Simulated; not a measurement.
# CrC5: a trial structure relaxed, part 3 of 3

The task: take a trial cell of CrC5 to zero force and stress.

DFT PBE, scalar-relativistic, plane waves, PAW. Earlier steps stand in the parts before.

### 7 Results

This closing draws on all 3 parts. Changes of volume or cell count from the first structure of part 1.

```
                              quantity                                                                      value
symmetry at the end (tolerance 0.05 Å)                                                space group F-43m (No. 216)
                     conventional cell  a = 5.675 Å, b = 5.675 Å, c = 5.675 Å, α = 90.00°, β = 90.00°, γ = 90.00°
                                volume                                                               7.62 Å³/atom
              energy over the elements                                                              +2.90 eV/atom
                       gap on the mesh                                                               none (metal)
```

What this shows: The space group F-43m (No. 216) is kept, and the volume per atom shrinks by 40.0 % from the first guess. The formation energy is positive, so the separate elements lie lower. No finished test with a distortion of lower symmetry is shown, so the end may be a saddle point. Some metallic runs here have no spin polarisation while others do, so their energies compare only roughly. Other magnetic orders were not searched.

Run times: 5 of the runs behind this (inputs of 6 atoms) took 4.4 to 62 s of wall time each (median 17 s), on one thread of Arm Neoverse V1. Among them: PBE single point, 5.4 s; PBE cell relaxation (3 runs), 4.4 to 62 s each. The times give a sense of scale, and aren't a controlled comparison. The hosts were shared, so the times are rough. The program was a development build.
